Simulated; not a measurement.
**CuI: response to strain**

CuI is deformed so: equal xx and yy strain of -1 %. What stress and forces result, by LAPW, PAW and all-electron datasets made for the crystal?

Computed with an electronic-structure code (DFT LDA, scalar-relativistic, unless a step's input says otherwise).

**1. The structure to begin with**

The structure is hexagonal, space group P6_3mc (No. 186). The conventional cell has a = 4.310 Å, b = 4.310 Å, c = 7.090 Å, α = 90.00°, β = 90.00°, γ = 120.00°. Around Cu (site symmetry 3m) lie 4 I at 2.62 to 2.73 Å. I (site symmetry 3m) has 4 Cu at 2.62 to 2.73 Å in its first shell of neighbours.

Coordinates:

```cif
data_structure
_symmetry_space_group_name_H-M 'P 1'
_symmetry_Int_Tables_number 1
_cell_length_a 4.3100
_cell_length_b 4.3100
_cell_length_c 7.0900
_cell_angle_alpha 90.000
_cell_angle_beta 90.000
_cell_angle_gamma 120.000
_cell_volume 114.06
loop_
_atom_site_label
_atom_site_type_symbol
_atom_site_fract_x
_atom_site_fract_y
_atom_site_fract_z
_atom_site_occupancy
Cu1 Cu 0.33333 0.66667 0.00000 1
Cu2 Cu 0.66667 0.33333 0.50000 1
I1 I 0.33333 0.66667 0.38500 1
I2 I 0.66667 0.33333 0.88500 1
```

Atoms are numbered in the order of the input: Cu1, Cu2, I3, I4.

**2. After the deformation**

Space group P6_3mc before, P6_3mc after.

**3. All-electron LAPW**

input.yaml reads:

```yaml
crystal:
  lattice:
    - [4.2669002185, 0.0, 0.0]
    - [-2.1334501093, 3.6952439846, 0.0]
    - [0.0, 0.0, 7.09]
  atoms:
    - { symbol: Cu, position: [0.3333333333, 0.6666666667, 0.0] }
    - { symbol: Cu, position: [0.6666666667, 0.3333333333, 0.5] }
    - { symbol: I, position: [0.3333333333, 0.6666666667, 0.385] }
    - { symbol: I, position: [0.6666666667, 0.3333333333, 0.885] }
kpoints:
  mp_grid: { grid: [10, 10, 5] }
  band_path:
    path:
      - [0.0, 0.0, 0.0]
      - [0.5, 0.0, 0.0]
      - [0.3333333333, 0.3333333333, 0.0]
      - [0.0, 0.0, 0.0]
      - [0.0, 0.0, 0.5]
      - [0.5, 0.0, 0.5]
      - [0.3333333333, 0.3333333333, 0.5]
      - [0.0, 0.0, 0.5]
      - [0.5, 0.0, 0.5]
    npoints: 5
scf:
  occupations: { method: fermi_dirac, width: 0.05 }
hamiltonian:
  xc: lda
  pseudopotentials: { kind: all_electron, lapw: { basis_error: 0.0005 } }
output:
  forces: true
  stress: true
  eigenvalues: true
```

Run with:

```bash
$ dft run input.yaml --threads 1 --pin off --max-ram 4096MiB --backend cpu --events-out ev --progress --plain --runs-dir out
```

Log:

```text
LAPW: plane waves up to 9.082 Å⁻¹, error target 5.0e-4 eV per atom; small_component_spin mean_spin; Cu in spheres of 1.284 Å, 19 of its electrons in bands, Dirac shells []; I in spheres of 1.311 Å, 25 of its electrons in bands, Dirac shells []
Engine: dft
Pseudopotentials: kind: all_electron
Pseudopotential: Cu, LAPW, valence charge 19, Koelling and Harmon's equation, gaussian nucleus
Pseudopotential: I, LAPW, valence charge 25, Koelling and Harmon's equation, gaussian nucleus
Functional definition: SPW92
  exchange = slater_x
  correlation = pw_c
Crystal: 4 atoms, lattice volume = 111.790 Å³
Basis set: ecut = 314.2303336748639 eV, 1401 PW (Γ), exchange–correlation at level 2
Bands: 53, of which v1, the nominal top of the filled ones, is band 44 counted from 1 (43 counted from 0)
Symmetry: 12 space group operations
Space group: P63mc (ITA 186), of the structure as read, at distance tolerance 4.8e-5 Å
k-points: 42 of 500 (time reversal used)
Non-local potential: Cu, projectors of the file, none
Non-local potential: I, projectors of the file, none
Initial density: superposition of atomic densities (chi_scale 0.1, normalization cell, long waves kept (reshape's long-wave potential 0.00 eV rms))
Initial wavefunctions: plane waves of lowest kinetic energy (no species holds an atomic orbital)
Functional: x = slater, c = lda
iter 1 solved again at ethr=3.18e-4 eV; its pass at ethr=1.00e-1 eV (dr2=2.80e-1 eV) is discarded
SCF iter   1: F=—  HF=-476900.644711 eV  |F-HF|=—  |Δ(HF+E_count)|=         —  Δρ=1.72e-2  dr2=2.82e-1  ethr=3.18e-4  ⟨swp⟩=2.7  Hψ=14917  notcnv=0
preconditioner: auto → Resta (q_TF=auto, 2.622 Å⁻¹)  ε∞=6.7  [insulator: Δε(μ)=0.317 eV  Ē_g=8.794 eV  σ=0.050 eV  W_gap=0.89  n_scr=34 (ndim 8)  ℏωp=21.1 eV  f_vac=0.210  D(μ)=0.01/eV (n_scr^D=0)  ε∞_Penn≈6.7]
SCF iter   2: F=—  HF=-476901.352725 eV  |F-HF|=—  |Δ(HF+E_count)|=   7.08e-1  Δρ=1.27e-2  dr2=3.15e-1  ethr=3.18e-4  ⟨swp⟩=3.0  Hψ=7556  notcnv=0
SCF iter   3: F=—  HF=-476900.249366 eV  |F-HF|=—  |Δ(HF+E_count)|=    1.10e0  Δρ=7.52e-3  dr2=8.30e-2  ethr=3.18e-4  ⟨swp⟩=3.0  Hψ=7148  notcnv=0
SCF iter   4: F=—  HF=-476900.133906 eV  |F-HF|=—  |Δ(HF+E_count)|=   1.15e-1  Δρ=3.15e-3  dr2=1.09e-2  ethr=9.43e-5  ⟨swp⟩=3.0  Hψ=7174  notcnv=0
iter 5 solved again at ethr=1.04e-6 eV; its pass at ethr=1.23e-5 eV (dr2=9.14e-4 eV) is discarded
SCF iter   5: F=—  HF=-476900.123772 eV  |F-HF|=—  |Δ(HF+E_count)|=         —  Δρ=8.13e-4  dr2=9.11e-4  ethr=1.04e-6  ⟨swp⟩=2.0  Hψ=10922  notcnv=0
the basis was enlarged: its passes take 255.5 KiB over the memory plan, 1 of 1 planned eigensolver slots
SCF iter   6: F=—  HF=-476900.122876 eV  |F-HF|=—  |Δ(HF+E_count)|=   8.96e-4  Δρ=2.26e-4  dr2=1.22e-4  ethr=1.04e-6  ⟨swp⟩=2.8  Hψ=6450  notcnv=0
SCF iter   7: F=—  HF=-476900.122894 eV  |F-HF|=—  |Δ(HF+E_count)|=   1.82e-5  Δρ=1.29e-4  dr2=3.45e-5  ethr=1.39e-7  ⟨swp⟩=2.0  Hψ=6384  notcnv=0
SCF iter   8: F=—  HF=-476900.122892 eV  |F-HF|=—  |Δ(HF+E_count)|=   2.65e-6  Δρ=3.96e-5  dr2=3.61e-6  ethr=3.92e-8  ⟨swp⟩=2.0  Hψ=6385  notcnv=0
SCF iter   9: F=—  HF=-476900.122891 eV  |F-HF|=—  |Δ(HF+E_count)|=   9.42e-8  Δρ=1.01e-5  dr2=1.80e-7  ethr=4.10e-9  ⟨swp⟩=3.0  Hψ=6496  notcnv=0
SCF iter  10: F=—  HF=-476900.122891 eV  |F-HF|=—  |Δ(HF+E_count)|=   4.35e-8  Δρ=2.32e-6  dr2=8.11e-9  ethr=2.05e-10  ⟨swp⟩=3.0  Hψ=6655  notcnv=0
SCF iter  11: F=-476900.122891 eV  HF=-476900.122891 eV  |F-HF|=1.82e-8  |Δ(HF+E_count)|=   1.20e-8  Δρ=8.87e-7  dr2=1.44e-9  ethr=9.22e-12  ⟨swp⟩=2.9  Hψ=6489  notcnv=0
SCF 1 converged in 11 iterations: F = -476900.122891 eV  dr2 = 1.44e-9
NSCF: frozen V_eff on 41 k-points
SCF converged after 11 iterations
Free energy (F): -476900.122891 eV
Harris-Foulkes:  -476900.122891 eV  (|F-HF|=1.82e-8)
Internal energy: -476900.122891 eV  (E = F + TS)
E sigma→0 (E₀):  -476900.122891 eV
Entropy (-TS):   -0.000001 eV (-0.000 meV/atom)
Fermi energy:    9.414127 eV
--- Per-component energies (eV) ---
  E_band       = -3703.630116
  E_kinetic    = 500877.730827
  E_xc         = -13103.758077
  E_electrostatic = -964674.095642  (all electrons and nuclei)
  E_smearing   = -0.000001  (= −TS)
  E_closure    = 0.000000  (closes the sum)
  E_atoms      = -476886.325328  (free atoms, spherical and without spin; not in F)
  Σ components = -476900.122891   (vs F -476900.122891, Δ=0.00e0)
  Basis errors (estimates in eV, not in F): energy 2.2e-4 per atom: plane waves 2.0e-4 (1.2e-4 summed), levels above the bands 1.0e-65, relativity 4.3e-9, radial functions 2.0e-5, core shells 1.3e-8; eigenvalues (radial functions only) 4.5e-7; not estimated: angular momenta, meshes, grids; target (lapw.basis_error) 5.0e-4; muffin-tin radii Cu 1.284 Å, I 1.311 Å
--- Forces (eV/Å), atoms counted from 1 ---
  atom   1  Cu    -0.00000000    -0.00000000     0.13796706
  atom   2  Cu     0.00000000     0.00000000     0.13796706
  atom   3  I     -0.00000000    -0.00000000    -0.13796843
  atom   4  I      0.00000000     0.00000000    -0.13796843
  max |Σ_I F_I| component: 2.73e-6 eV/Å
--- Stress (GPa, compression-positive) ---
       -3.903206       0.000000      -0.000000
       -0.000000      -3.903206      -0.000000
       -0.000000      -0.000000      -5.071727
  P = ⅓ Tr σ = -4.2927 GPa (-42.927 kbar)
--- Band table (eV; the first three rows and the last of 42) ---
  k-point 0: bands = ["-166.4455", "-166.4455", "-113.6396", "-113.6396", "-113.6396", "-113.6396", "-113.6333", "-113.6333", "-101.8319", "-101.8319", "-59.6953", "-59.6953", "-59.6953", "-59.6953", "-59.6771", "-59.6770", "-36.7215", "-36.7215", "-36.7215", "-36.7215", "-36.7122", "-36.7121", "-36.7110", "-36.7110", "-36.7107", "-36.7107", "-5.1788", "-4.6678", "3.4090", "5.1575", "5.1575", "5.1911", "5.1911", "5.3665", "6.9056", "6.9056", "7.0113", "7.0113", "7.0726", "8.2678", "8.2678", "8.6943", "8.8896", "8.8896", "9.8578", "10.7307", "13.7530", "13.7530", "13.7873", "14.8328", "14.8328", "16.4261", "16.8009"]
  k-point 1: bands = ["-166.4455", "-166.4455", "-113.6396", "-113.6396", "-113.6396", "-113.6396", "-113.6333", "-113.6333", "-101.8319", "-101.8319", "-59.6953", "-59.6953", "-59.6953", "-59.6953", "-59.6771", "-59.6770", "-36.7215", "-36.7215", "-36.7215", "-36.7215", "-36.7122", "-36.7121", "-36.7110", "-36.7110", "-36.7107", "-36.7107", "-5.1348", "-4.7223", "3.5778", "5.1573", "5.1591", "5.1591", "5.1863", "5.1863", "6.9185", "6.9185", "7.0045", "7.0045", "7.1527", "8.2641", "8.3200", "8.3200", "8.8227", "8.8227", "10.4314", "10.7972", "13.5643", "13.8072", "13.8072", "14.6564", "14.6564", "15.8136", "16.8649"]
  k-point 2: bands = ["-166.4455", "-166.4455", "-113.6396", "-113.6396", "-113.6396", "-113.6396", "-113.6333", "-113.6333", "-101.8319", "-101.8319", "-59.6953", "-59.6953", "-59.6953", "-59.6953", "-59.6770", "-59.6770", "-36.7215", "-36.7215", "-36.7215", "-36.7215", "-36.7121", "-36.7121", "-36.7109", "-36.7109", "-36.7108", "-36.7108", "-5.0154", "-4.8584", "4.0335", "4.6337", "5.1649", "5.1649", "5.1753", "5.1753", "6.9497", "6.9497", "6.9829", "6.9829", "7.3823", "7.7486", "8.4637", "8.4637", "8.6554", "8.6554", "10.9646", "10.9990", "13.6602", "13.9886", "13.9886", "14.3007", "14.3007", "14.6324", "17.2028"]
  k-point 41: bands = ["-166.4455", "-166.4455", "-113.6396", "-113.6396", "-113.6396", "-113.6396", "-113.6333", "-113.6333", "-101.8319", "-101.8319", "-59.6953", "-59.6953", "-59.6953", "-59.6953", "-59.6770", "-59.6770", "-36.7214", "-36.7214", "-36.7212", "-36.7212", "-36.7118", "-36.7118", "-36.7109", "-36.7109", "-36.7108", "-36.7108", "-4.4998", "-4.4776", "3.5325", "3.5554", "4.4169", "4.5521", "5.3255", "5.3833", "6.8260", "6.8517", "6.9916", "7.0073", "7.1367", "7.1493", "7.2533", "7.3510", "7.6959", "7.7908", "12.0188", "12.1864", "13.4510", "14.2438", "14.4616", "14.7935", "16.2013", "16.2249", "17.4486"]
```

Run time: 4 min. Hardware: 1 thread of Arm Neoverse V1, shared host; peak memory 0.66 GiB.

This run gives: pressure -4.29 GPa; gap 0.97 eV, direct at Γ; largest force 0.138 eV/Å.

**4. Frozen-core PAW**

input.yaml reads:

```yaml
crystal:
  lattice:
    - [4.2669002185, 0.0, 0.0]
    - [-2.1334501093, 3.6952439846, 0.0]
    - [0.0, 0.0, 7.09]
  atoms:
    - { symbol: Cu, position: [0.3333333333, 0.6666666667, 0.0] }
    - { symbol: Cu, position: [0.6666666667, 0.3333333333, 0.5] }
    - { symbol: I, position: [0.3333333333, 0.6666666667, 0.385] }
    - { symbol: I, position: [0.6666666667, 0.3333333333, 0.885] }
kpoints:
  mp_grid: { grid: [10, 10, 5] }
scf:
  occupations: { method: fermi_dirac, width: 0.05 }
hamiltonian:
  xc: lda
  pseudopotentials: { kind: paw }
output:
  forces: true
  stress: true
  eigenvalues: true
  efg: { contact_densities: true }
```

Run with:

```bash
$ dft run input.yaml --threads 1 --pin off --max-ram 4096MiB --backend cpu --events-out ev --progress --plain --runs-dir out
```

Log:

```text
I: output.efg is read without spin–orbit coupling, which moves field gradients at and beside such atoms by some per cent and up to a factor of two; PAW files take it under magnetization.noncollinear and magnetization.spin_orbit
Engine: dft
Pseudopotentials: kind: paw
Pseudopotential: Cu, paw, valence charge 19, recommended cutoff 420 eV (normal)
Pseudopotential: I, paw, valence charge 17, recommended cutoff 420 eV (normal)
Functional definition: SPW92
  exchange = slater_x
  correlation = pw_c
Crystal: 4 atoms, lattice volume = 111.790 Å³
Basis set: ecut = 420 eV, 2189 PW (Γ)
Bands: 44, of which v1, the nominal top of the filled ones, is band 36 counted from 1 (35 counted from 0)
Symmetry: 12 space group operations
Space group: P63mc (ITA 186), of the structure as read, at distance tolerance 4.8e-5 Å
k-points: 42 of 500 (time reversal used)
Non-local potential: Cu, projectors of the file, l = 0: 3, l = 1: 2, l = 2: 3, l = 3: 1
Non-local potential: I, projectors of the file, l = 0: 2, l = 1: 2, l = 2: 2, l = 3: 2
PAW form: soft (Blöchl's): semilocal exchange-correlation on the pseudo side does not see the compensation charge
PAW frozen core: Cu, regenerated for the run's functional, and the local potential with it (the file was generated under x = pbe(κ = 0.804, μ = 0.2195149727645171), c = pbe(β = 0.06672455060314922))
PAW frozen core: I, regenerated for the run's functional, and the local potential with it (the file was generated under x = pbe(κ = 0.804, μ = 0.2195149727645171), c = pbe(β = 0.06672455060314922))
PAW one-centre angular grid: Cu, 590 points (default); XC on 64 Gauss nodes
PAW one-centre angular grid: I, 590 points (default); XC on 64 Gauss nodes
Initial density: superposition of atomic densities (neutral atoms: chi_scale 0, normalization atom), corrected by the library's trained network
Initial wavefunctions: pseudopotential atomic-orbital guess
Functional: x = slater, c = lda
SCF iter   1: F=—  HF=-27823.415786 eV  |F-HF|=—  |Δ(HF+E_count)|=         —  Δρ=1.04e-2  dr2=5.36e-2  ethr=1.77e-3  ⟨swp⟩=8.1  Hψ=8250  notcnv=0  defer=12
preconditioner: auto → Resta (q_TF=auto, 2.535 Å⁻¹)  ε∞=6.7  [insulator: Δε(μ)=0.878 eV  Ē_g=8.848 eV  σ=0.050 eV  W_gap=1.00  n_scr=34 (ndim 8)  ℏωp=21.1 eV  f_vac=0.178  D(μ)=0.00/eV (n_scr^D=0)  ε∞_Penn≈6.7]
SCF iter   2: F=—  HF=-27823.412224 eV  |F-HF|=—  |Δ(HF+E_count)|=   3.56e-3  Δρ=6.30e-3  dr2=3.14e-2  ethr=7.45e-5  ⟨swp⟩=2.1  Hψ=3927  notcnv=0  defer=111
SCF iter   3: F=—  HF=-27823.402317 eV  |F-HF|=—  |Δ(HF+E_count)|=   9.91e-3  Δρ=2.58e-3  dr2=3.57e-3  ethr=4.36e-5  ⟨swp⟩=2.0  Hψ=2546  notcnv=0  defer=69
automatic band count: iteration 3 solves 43 bands in place of 44: the levels show a gap, and the empty bands left out lie too high to hold charge; the band table lists the bands solved (type scf.n_extra_bands for more)
SCF iter   4: F=—  HF=-27823.401707 eV  |F-HF|=—  |Δ(HF+E_count)|=   6.11e-4  Δρ=3.27e-4  dr2=1.05e-4  ethr=4.96e-6  ⟨swp⟩=2.0  Hψ=2401  notcnv=0  defer=69
SCF iter   5: F=—  HF=-27823.401726 eV  |F-HF|=—  |Δ(HF+E_count)|=   1.92e-5  Δρ=1.19e-4  dr2=2.23e-5  ethr=1.46e-7  ⟨swp⟩=2.7  Hψ=2907  notcnv=0  defer=69
SCF iter   6: F=—  HF=-27823.401748 eV  |F-HF|=—  |Δ(HF+E_count)|=   2.26e-5  Δρ=5.14e-5  dr2=2.74e-6  ethr=3.10e-8  ⟨swp⟩=2.2  Hψ=1983  notcnv=0  defer=69
SCF iter   7: F=—  HF=-27823.401749 eV  |F-HF|=—  |Δ(HF+E_count)|=   8.52e-7  Δρ=2.25e-5  dr2=5.01e-7  ethr=3.81e-9  ⟨swp⟩=2.9  Hψ=3198  notcnv=0  defer=69
SCF iter   8: F=-27823.401749 eV  HF=-27823.401749 eV  |F-HF|=2.56e-8  |Δ(HF+E_count)|=   2.16e-8  Δρ=4.04e-6  dr2=2.50e-8  ethr=1.39e-10  ⟨swp⟩=9.5  Hψ=7976  notcnv=0
SCF 1 converged in 8 iterations: F = -27823.401749 eV  dr2 = 2.50e-8
SCF converged after 8 iterations
Free energy (F): -27823.401749 eV
Harris-Foulkes:  -27823.401749 eV  (|F-HF|=2.56e-8)
Internal energy: -27823.401749 eV  (E = F + TS)
E sigma→0 (E₀):  -27823.401749 eV
Entropy (-TS):   -0.000001 eV (-0.000 meV/atom)
Fermi energy:    8.279403 eV
--- Per-component energies (eV) ---
  E_band       = -1756.110805
  E_kinetic    = 981.582750
  E_local      = -15311.031102  (includes V_loc(G=0)·N_el)
  E_nonlocal   = 644.562483
  E_hartree    = 7100.189593
  E_xc         = -428.057049
  E_vxc        = -482.331404  (∫ρ·V_xc dr)
  E_paw        = -12531.355154  (= ΣΔE_a)
  E_vpaw       = -1789.291341  (= ΣTr[D̂ρ^β])
  E_aug_tail   = 0.000480  (compensation charges beyond the density's cutoff)
  E_ewald      = -8281.755498
  E_core_change = 2.461750  (= ΣΔE_core)
  E_smearing   = -0.000001  (= −TS)
  E_closure    = 0.000000  (closes the sum)
  Σ components = -27823.401749   (vs F -27823.401749, Δ=0.00e0)
--- Forces (eV/Å), atoms counted from 1 ---
  atom   1  Cu     0.00000000     0.00000000     0.13802594
  atom   2  Cu    -0.00000000    -0.00000000     0.13802594
  atom   3  I      0.00000000     0.00000000    -0.13801331
  atom   4  I     -0.00000000    -0.00000000    -0.13801331
  max |Σ_I F_I| component: 2.53e-5 eV/Å
--- Stress (GPa, compression-positive) ---
       -3.910039       0.000000      -0.000000
        0.000000      -3.910039      -0.000000
       -0.000000      -0.000000      -5.080268
  P = ⅓ Tr σ = -4.3001 GPa (-43.001 kbar)
--- PAW observables at the nuclei: V_zz in 10²¹ V/m², potentials from the cell's mean, atoms counted from 1 ---
  atom   1  Cu V_zz =    +0.997011   η = 0.0000   by run symmetry: allowed
            electrostatic potential = -3754.844530 V   contact ρ = 146762.911200 e/Å³
  atom   2  Cu V_zz =    +0.997011   η = 0.0000   by run symmetry: allowed
            electrostatic potential = -3754.844530 V   contact ρ = 146762.911200 e/Å³
  atom   3  I  V_zz =    -2.407944   η = 0.0000   by run symmetry: allowed
            electrostatic potential = -8887.467576 V   contact ρ = 1597648.063516 e/Å³
  atom   4  I  V_zz =    -2.407944   η = 0.0000   by run symmetry: allowed
            electrostatic potential = -8887.467576 V   contact ρ = 1597648.063516 e/Å³
--- Band table (eV; the first three rows and the last of 42) ---
  k-point 0: bands = ["-102.9697", "-102.9697", "-60.8301", "-60.8301", "-60.8301", "-60.8301", "-60.8097", "-60.8097", "-37.8682", "-37.8682", "-37.8682", "-37.8682", "-37.8579", "-37.8578", "-37.8573", "-37.8573", "-37.8570", "-37.8570", "-6.3121", "-5.8003", "2.2720", "4.0222", "4.0222", "4.0564", "4.0564", "4.2323", "5.7725", "5.7725", "5.8787", "5.8787", "5.9404", "7.1334", "7.1334", "7.5611", "7.7557", "7.7557", "8.7223", "9.5957", "12.6154", "12.6154", "12.6502", "13.6953", "13.6953"]
  k-point 1: bands = ["-102.9697", "-102.9697", "-60.8301", "-60.8301", "-60.8301", "-60.8301", "-60.8097", "-60.8097", "-37.8682", "-37.8682", "-37.8682", "-37.8682", "-37.8579", "-37.8578", "-37.8573", "-37.8573", "-37.8570", "-37.8570", "-6.2681", "-5.8548", "2.4411", "4.0228", "4.0239", "4.0239", "4.0515", "4.0515", "5.7855", "5.7855", "5.8718", "5.8718", "6.0205", "7.1309", "7.1856", "7.1856", "7.6887", "7.6887", "9.2960", "9.6622", "12.4276", "12.6698", "12.6698", "13.5191", "13.5191"]
  k-point 2: bands = ["-102.9697", "-102.9697", "-60.8301", "-60.8301", "-60.8301", "-60.8301", "-60.8097", "-60.8097", "-37.8682", "-37.8682", "-37.8682", "-37.8682", "-37.8578", "-37.8578", "-37.8572", "-37.8572", "-37.8571", "-37.8571", "-6.1485", "-5.9912", "2.8974", "3.4983", "4.0299", "4.0299", "4.0404", "4.0404", "5.8168", "5.8168", "5.8501", "5.8501", "6.2499", "6.6159", "7.3294", "7.3294", "7.5213", "7.5213", "9.8294", "9.8637", "12.5238", "12.8515", "12.8515", "13.1636", "13.1636"]
  k-point 41: bands = ["-102.9698", "-102.9697", "-60.8301", "-60.8301", "-60.8301", "-60.8301", "-60.8097", "-60.8097", "-37.8681", "-37.8681", "-37.8680", "-37.8680", "-37.8576", "-37.8576", "-37.8573", "-37.8572", "-37.8571", "-37.8571", "-5.6320", "-5.6098", "2.3957", "2.4186", "3.2805", "3.4160", "4.1901", "4.2481", "5.6922", "5.7179", "5.8589", "5.8746", "6.0037", "6.0163", "6.1204", "6.2179", "6.5623", "6.6571", "10.8827", "11.0503", "12.3156", "13.1083", "13.3258", "13.6576", "15.0645"]
```

Run time: 23 s. Hardware: 1 thread of Arm Neoverse V1, shared host; peak memory 0.43 GiB.

Result: pressure -4.30 GPa; gap on the k mesh 0.97 eV; largest force 0.138 eV/Å; Vzz Cu1 1.00 (η = 0.00), I3 -2.41 (η = 0.00) (10²¹ V/m²).

(Part 1 of 2 ends here.)
